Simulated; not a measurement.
Crystal: InPt.

```
CELL_PARAMETERS angstrom
1.58244 0.91362 4.32863
-1.58244 0.91362 4.32863
0.00000 -1.82725 4.32863
ATOMIC_POSITIONS crystal
Pt 0.00000 0.00000 0.00000
In 0.50000 0.50000 0.50000
```

The cell comes from a database or a generator and needn't be the stable form of this composition.

- Program: an electronic-structure code
- Task: relaxation of cell and atoms
- Functional: PBE0
- Potentials or basis: built-in PAW
- Cutoff: 420 eV (not typed: the program's choice for these potentials)
- k mesh: 5 × 5 × 5
- Occupations: fermi-dirac, width 0.05 eV
- Spin: no spin polarisation

At the start: volume 18.77 Å³/atom.

Q: Where does the relaxation end?

A: It ends after 5 steps and the volume is 18.23 Å³/atom (-2.9 %); space group R-3m (No. 166, to 0.05 Å).

The path:
```
step  energy change (eV)  largest force (eV/Å)  volume (Å³)
   1              0.0000                0.0000        37.55
   2             -0.0205                0.0000        36.69
   3             -0.0212                0.0000        36.50
   4             -0.0212                0.0000        36.46
   5             -0.0207                0.0000        36.46
```

Final structure:
```yaml
crystal:
  lattice:
    - [1.57563, 0.90969, 4.23980]
    - [-1.57563, 0.90969, 4.23980]
    - [0.00000, -1.81938, 4.23980]
  atoms:
    - { symbol: Pt, position: [0.00000, 0.00000, 0.00000] }
    - { symbol: In, position: [0.50000, 0.50000, 0.50000] }
```

Caveat: the k mesh is coarse (spacing up to 0.47 Å⁻¹), so the values aren't converged, least of all with exact exchange; the plane-wave basis is chosen anew once the cell has moved, so the energies of steps on either side of that aren't comparable; the PAW data sets come from PBE, with cores solved anew for the run's functional, which leaves a small shift of forces and pressure.

Cost: the PBE0 cell relaxation behind this (2 atoms in its input) needed 57 s (wall time) on one NVIDIA H100 GPU, with 2 threads of AMD EPYC 7R13 (Zen 3). The host was shared, and the program was a development build.
